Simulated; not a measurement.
# LiIn: single points about a listed cell

A set of self-consistent runs on LiIn under moves of single atoms, further strains and shifts, distortions that keep the symmetry, other functionals, to map its energy surface near the listed cell.

Method: DFT PBE, scalar-relativistic, plane waves, PAW.

3 further runs of the same task are left out: 1 for a known fault of the program, 1 that didn't finish, 1 set aside as unsound or not needed.

### 1 The system as given

Symmetry: Fd-3m, No. 227, cubic system. Conventional cell: a = 6.786 Å, b = 6.786 Å, c = 6.786 Å, α = 90.00°, β = 90.00°, γ = 90.00°. Li (site symmetry -43m) is surrounded by 4 Li at 2.94 Å and 4 In at 2.94 Å. Around In (site symmetry -43m) lie 4 Li at 2.94 Å and 4 In at 2.94 Å.

As a file:

```cif
data_structure
_symmetry_space_group_name_H-M 'P 1'
_symmetry_Int_Tables_number 1
_cell_length_a 4.7984
_cell_length_b 4.7984
_cell_length_c 4.7984
_cell_angle_alpha 60.000
_cell_angle_beta 60.000
_cell_angle_gamma 60.000
_cell_volume 78.12
loop_
_atom_site_label
_atom_site_type_symbol
_atom_site_fract_x
_atom_site_fract_y
_atom_site_fract_z
_atom_site_occupancy
Li1 Li 0.00000 0.00000 0.00000 1
Li2 Li 0.25000 0.25000 0.25000 1
In1 In 0.50000 0.50000 0.50000 1
In2 In 0.75000 0.75000 0.75000 1
```

The structure comes from the Crystallography Open Database.

### 2 A distortion that keeps the symmetry

Against the listed cell: strain xx, yy, zz, yz, xz, xy = -3.8, -3.8, -3.8, +0.0, +0.0, +0.0 %.

input.yaml

```yaml
crystal:
  lattice:
    - [0.0, 3.26362491, 3.26362491]
    - [3.26362491, 0.0, 3.26362491]
    - [3.26362491, 3.26362491, 0.0]
  atoms:
    - { symbol: Li, position: [0.0, 0.0, 0.0] }
    - { symbol: Li, position: [0.25, 0.25, 0.25] }
    - { symbol: In, position: [0.5, 0.5, 0.5] }
    - { symbol: In, position: [0.75, 0.75, 0.75] }
basis:
  ecutwfc: 420
kpoints:
  mp_grid: { grid: [12, 12, 12] }
hamiltonian:
  xc: pbe
scf:
  occupations: { method: gaussian, width: 0.1 }
output:
  forces: true
  stress: true
  eigenvalues: true
  write_density: true
  write_potential: true
  elf: true
  volumetric_format: npy
```

Started as:

```
$ dft run input.yaml --threads 1 --pin off --max-ram 1331MiB --backend cpu --events-out ev --progress --plain --runs-dir out
```

The log of the run:

```text
Warning: RAYON_NUM_THREADS=1 ignored (pool sized by the plan → 1); use --threads N
Engine: dft, aarch64-unknown-linux-gnu
Pseudopotentials: kind: paw
Pseudopotential: Li, paw, valence charge 3, recommended cutoff 420 eV (normal), Li.paw
Pseudopotential: In, paw, valence charge 13, recommended cutoff 420 eV (normal), In.paw
Functional definition: PBE
  parameter kappa = 0.804
  parameter beta = 0.06672455060314922
  exchange = pbe_x(kappa = kappa, mu = beta*pi^2/3)
  correlation = pbe_c(beta = beta)
Crystal: 4 atoms, lattice volume = 69.523 Å³
Basis set: ecut = 420 eV, 1363 PW (Γ), exchange–correlation on 64×64×64 points (8 copies of the dense FFT grid, shifted against one another)
Bands: 20, of which v1, the nominal top of the filled ones, is band 16 counted from 1 (15 counted from 0)
Symmetry: 48 space group operations
Space group: Fd-3m (ITA 227), of the structure as read, at distance tolerance 4.1e-5 Å
k-points: 72 of 1728
Non-local potential: Li, projectors of the file, l = 0: 3, l = 1: 2, l = 2: 1
Non-local potential: In, projectors of the file, l = 0: 2, l = 1: 2, l = 2: 2, l = 3: 2
PAW form: soft (Blöchl's): semilocal exchange-correlation on the pseudo side does not see the compensation charge
PAW one-centre angular grid: Li, 110 points (default); XC on 64 Gauss nodes
PAW one-centre angular grid: In, 590 points (default); XC on 64 Gauss nodes
Initial density: superposition of atomic densities (neutral atoms: chi_scale 0, normalization atom), corrected by the library's trained network
Initial wavefunctions: pseudopotential atomic-orbital guess
Functional: x = pbe(κ = 0.804, μ = 0.2195149727645171), c = pbe(β = 0.06672455060314922)
SCF iter   1: F=—  HF=-11605.880679 eV  |F-HF|=—  |Δ(HF+E_count)|=         —  Δρ=2.27e-3  dr2=5.53e-3  ethr=1.77e-3  ⟨swp⟩=5.4  Hψ=6800  notcnv=0
preconditioner: auto → Kerker (q_TF=auto, 2.397 Å⁻¹)  [metal: Δε(μ)=0.046 eV  Ē_g=14.761 eV  σ=0.100 eV  W_gap=0.25  n_scr=14 (ndim 8)  ℏωp=23.6 eV  f_vac=0.000  D(μ)=0.69/eV (n_scr^D=0)]
SCF iter   2: F=—  HF=-11605.877795 eV  |F-HF|=—  |Δ(HF+E_count)|=   2.88e-3  Δρ=1.82e-3  dr2=3.80e-3  ethr=1.73e-5  ⟨swp⟩=2.3  Hψ=2867  notcnv=0
SCF iter   3: F=—  HF=-11605.877233 eV  |F-HF|=—  |Δ(HF+E_count)|=   5.62e-4  Δρ=7.33e-4  dr2=8.94e-4  ethr=1.19e-5  ⟨swp⟩=1.3  Hψ=1514  notcnv=0
SCF iter   4: F=—  HF=-11605.876959 eV  |F-HF|=—  |Δ(HF+E_count)|=   2.74e-4  Δρ=3.53e-4  dr2=5.69e-5  ethr=2.79e-6  ⟨swp⟩=2.0  Hψ=1727  notcnv=0
SCF iter   5: F=—  HF=-11605.876929 eV  |F-HF|=—  |Δ(HF+E_count)|=   2.91e-5  Δρ=3.95e-5  dr2=1.22e-6  ethr=1.78e-7  ⟨swp⟩=2.0  Hψ=2196  notcnv=0
SCF iter   6: F=—  HF=-11605.876930 eV  |F-HF|=—  |Δ(HF+E_count)|=   3.33e-7  Δρ=1.61e-5  dr2=1.25e-7  ethr=3.81e-9  ⟨swp⟩=2.7  Hψ=2605  notcnv=0
SCF iter   7: F=-11605.876930 eV  HF=-11605.876930 eV  |F-HF|=3.51e-10  |Δ(HF+E_count)|=   2.53e-8  Δρ=1.48e-6  dr2=1.36e-9  ethr=3.13e-10  ⟨swp⟩=7.4  Hψ=8440  notcnv=0
the search or the solves at the SCF's close seem to have found levels that the self-consistency loop had missed (the run counts 1). By its estimate they hold under 1e-12 electrons; where the run keeps them, the occupations were computed again with them
SCF 1 converged in 7 iterations: F = -11605.876930 eV  dr2 = 1.36e-9
SCF converged after 7 iterations
Free energy (F): -11605.876930 eV
Harris-Foulkes:  -11605.876930 eV  (|F-HF|=3.51e-10)
Internal energy: -11605.873384 eV  (E = F + TS)
E sigma→0 (E₀):  -11605.875157 eV
Entropy (-TS):   -0.003545 eV (-0.886 meV/atom)
Fermi energy:    10.103413 eV
--- Per-component energies (eV) ---
  E_band       = -213.188333
  E_kinetic    = 535.521578
  E_local      = -2567.325261  (includes V_loc(G=0)·N_el)
  E_nonlocal   = 665.360539
  E_hartree    = 1007.335936
  E_xc         = -455.554068
  E_vxc        = -231.093178  (∫ρ·V_xc dr)
  E_paw        = -8350.403064  (= ΣΔE_a)
  E_vpaw       = -630.323928  (= ΣTr[D̂ρ^β])
  E_aug_tail   = 0.000088  (compensation charges beyond the density's cutoff)
  E_ewald      = -2440.809131
  E_smearing   = -0.003545  (= −TS)
  E_closure    = -0.000000  (closes the sum)
  Σ components = -11605.876930   (vs F -11605.876930, Δ=0.00e0)
--- Forces (eV/Å), atoms counted from 1 ---
  atom   1  Li     0.00000000    -0.00000000     0.00000000
  atom   2  Li     0.00000000    -0.00000000     0.00000000
  atom   3  In    -0.00000000    -0.00000000    -0.00000000
  atom   4  In    -0.00000000    -0.00000000    -0.00000000
  max |Σ_I F_I| component: 3.70e-17 eV/Å
--- Stress (GPa, compression-positive) ---
        8.319835      -0.000000      -0.000000
       -0.000000       8.319835       0.000000
        0.000000       0.000000       8.319835
  P = ⅓ Tr σ = 8.3198 GPa (83.198 kbar)
--- Band table (eV; the first three rows and the last of 72) ---
  k-point 0: bands = ["-37.5508", "-37.5212", "-5.6254", "-5.6254", "-5.6254", "-5.5654", "-5.5654", "-5.0908", "-5.0908", "-5.0908", "-4.9905", "-4.9905", "-0.0616", "10.6784", "10.6784", "10.6784", "10.9917", "10.9917", "10.9917", "11.3641"]
  k-point 1: bands = ["-37.5505", "-37.5216", "-5.6390", "-5.6390", "-5.6232", "-5.5476", "-5.5476", "-5.0970", "-5.0970", "-5.0942", "-4.9861", "-4.9861", "0.0065", "9.2655", "10.2276", "10.2276", "11.1040", "11.5166", "11.5166", "12.5889"]
  k-point 2: bands = ["-37.5494", "-37.5227", "-5.6585", "-5.6585", "-5.6174", "-5.5175", "-5.5175", "-5.1099", "-5.1099", "-5.1032", "-4.9773", "-4.9773", "0.2092", "7.7614", "9.7643", "9.7643", "10.9012", "11.9428", "11.9428", "13.0336"]
  k-point 71: bands = ["-37.5359", "-37.5359", "-5.7355", "-5.7355", "-5.4362", "-5.4362", "-5.3032", "-5.3032", "-5.2180", "-5.2180", "-4.8962", "-4.8962", "3.2904", "3.2904", "6.1940", "6.1940", "12.1052", "12.1052", "13.5100", "13.5100"]
```

Wall time 9.4 s (1 thread of an Arm CPU, shared host); peak memory 0.37 GiB.

Axes a, b and c in the maps are those of this run's conventional cell (a, b, c = 6.527, 6.527, 6.527 Å).

Density in a lattice plane of the grid's cell (edges 6.53 and 6.53 Å, at 0.000 of the third edge), which holds Li and In.

Ten even steps from ' ' (0.07 e/Å³) to '@' (13.01 e/Å³):
```
--..                ::==**==::                ..
                      ..::..                    
                                                
                                                
                                                
                                                
                                                
::..                                          ..
**==::                ..--..                ::==
@@##--                ==##==                --##
**==::                ..--..                ::==
::..                                          ..
                                                
                                                
                                                
                                                
                                                
                      ..::..                    
--..                ::==**==::                ..
##==                --##@@##--                ==
```
Columns run along the first of these edges and rows up along the second, over one cell in 24 and 20 even steps from the bottom left corner. Atoms in the plane (fractional): Li at (0.00, 0.00), Li at (0.50, 0.50), In at (0.00, 0.50), In at (0.50, 0.00).

ELF in the same plane.

Ten even steps from '0' (0.00) to '9' (1.00):
```
971013432210001223431016
100123443222122234432100
001233444322222344433210
333334444433333444433333
444444444444344444444444
333444443333333333444433
222344433210001233444322
122234432100100123443222
001223431017961013432210
000223431039993013332200
001223431016971013432210
122234432100100123443222
222344433210001233444322
333444433333333334444433
344444444444444444444444
333333444433333444443333
001233444322222344433210
100123443222122234432100
961013432210001223431017
993013332200000223431039
```
Columns run along the first of these edges and rows up along the second, over one cell in 24 and 20 even steps from the bottom left corner. Atoms in the plane (fractional): Li at (0.00, 0.00), Li at (0.50, 0.50), In at (0.00, 0.50), In at (0.50, 0.00).

Both are smooth fields of the valence electrons: close to the nuclei they are not physical.

Outside the cores ELF peaks at 0.46 between the atoms, 1.6 Å from In.

### 3 Changed: preconditioner none

Edit input.yaml of step 2 so:

```diff
@@ -18,9 +18,6 @@
   occupations: { method: gaussian, width: 0.1 }
+  mixing: { preconditioner: none }
 output:
   forces: true
+  eigenvalues: true
   stress: true
-  eigenvalues: true
-  write_density: true
-  write_potential: true
-  elf: true
-  volumetric_format: npy
```

Started as:

```
$ dft run input.yaml --threads 1 --pin off --max-ram 1331MiB --backend cpu --events-out ev --progress --plain --runs-dir out
```

The log of the run (excerpt; [...] marks lines left out):

```text
Warning: RAYON_NUM_THREADS=1 ignored (pool sized by the plan → 1); use --threads N
[...]
[... 4 set-up lines as earlier in the session ...]
[...]
Crystal: 4 atoms, lattice volume = 69.523 Å³
Basis set: ecut = 420 eV, 1363 PW (Γ), exchange–correlation on 64×64×64 points (8 copies of the dense FFT grid, shifted against one another)
Bands: 20, of which v1, the nominal top of the filled ones, is band 16 counted from 1 (15 counted from 0)
[... 2 set-up lines as earlier in the session ...]
k-points: 72 of 1728
[...]
SCF iter   1: F=—  HF=-11605.880679 eV  |F-HF|=—  |Δ(HF+E_count)|=         —  Δρ=2.27e-3  dr2=5.53e-3  ethr=1.77e-3  ⟨swp⟩=5.4  Hψ=6800  notcnv=0
[...]
SCF converged after 6 iterations
Free energy (F): -11605.876930 eV
[...]
E sigma→0 (E₀):  -11605.875157 eV
Entropy (-TS):   -0.003546 eV (-0.886 meV/atom)
Fermi energy:    10.103417 eV
[...]
--- Forces (eV/Å), atoms counted from 1 ---
  atom   1  Li     0.00000000     0.00000000     0.00000000
  atom   2  Li     0.00000000     0.00000000     0.00000000
  atom   3  In     0.00000000     0.00000000    -0.00000000
  atom   4  In     0.00000000    -0.00000000    -0.00000000
[...]
--- Stress (GPa, compression-positive) ---
        8.319838       0.000000       0.000000
       -0.000000       8.319838       0.000000
       -0.000000       0.000000       8.319838
  P = ⅓ Tr σ = 8.3198 GPa (83.198 kbar)
--- Band table (eV; the first three rows and the last of 72) ---
  k-point 0: bands = ["-37.5508", "-37.5212", "-5.6255", "-5.6255", "-5.6255", "-5.5654", "-5.5654", "-5.0908", "-5.0908", "-5.0908", "-4.9905", "-4.9905", "-0.0616", "10.6784", "10.6784", "10.6784", "10.9917", "10.9917", "10.9917", "11.3641"]
[...]
```

It took 7.1 s on 1 thread of an Arm CPU, shared host; peak memory 0.37 GiB.

| run | ending | energy change | pressure (GPa) | gap (eV) | force (eV/Å) | cycles | time |
| --- | --- | --- | --- | --- | --- | --- | --- |
| step 2 | converged | 0 | 8.3 | 0.00 | 0.00 | 7 | 9.4 s |
| variant | converged | 0.0 meV/atom | 8.3 | 0.00 | 0.00 | 6 | 7.1 s |

Same state: the changed mixing leaves the energy within 0.5 meV/atom.

(Part 1 of 2 ends here.)
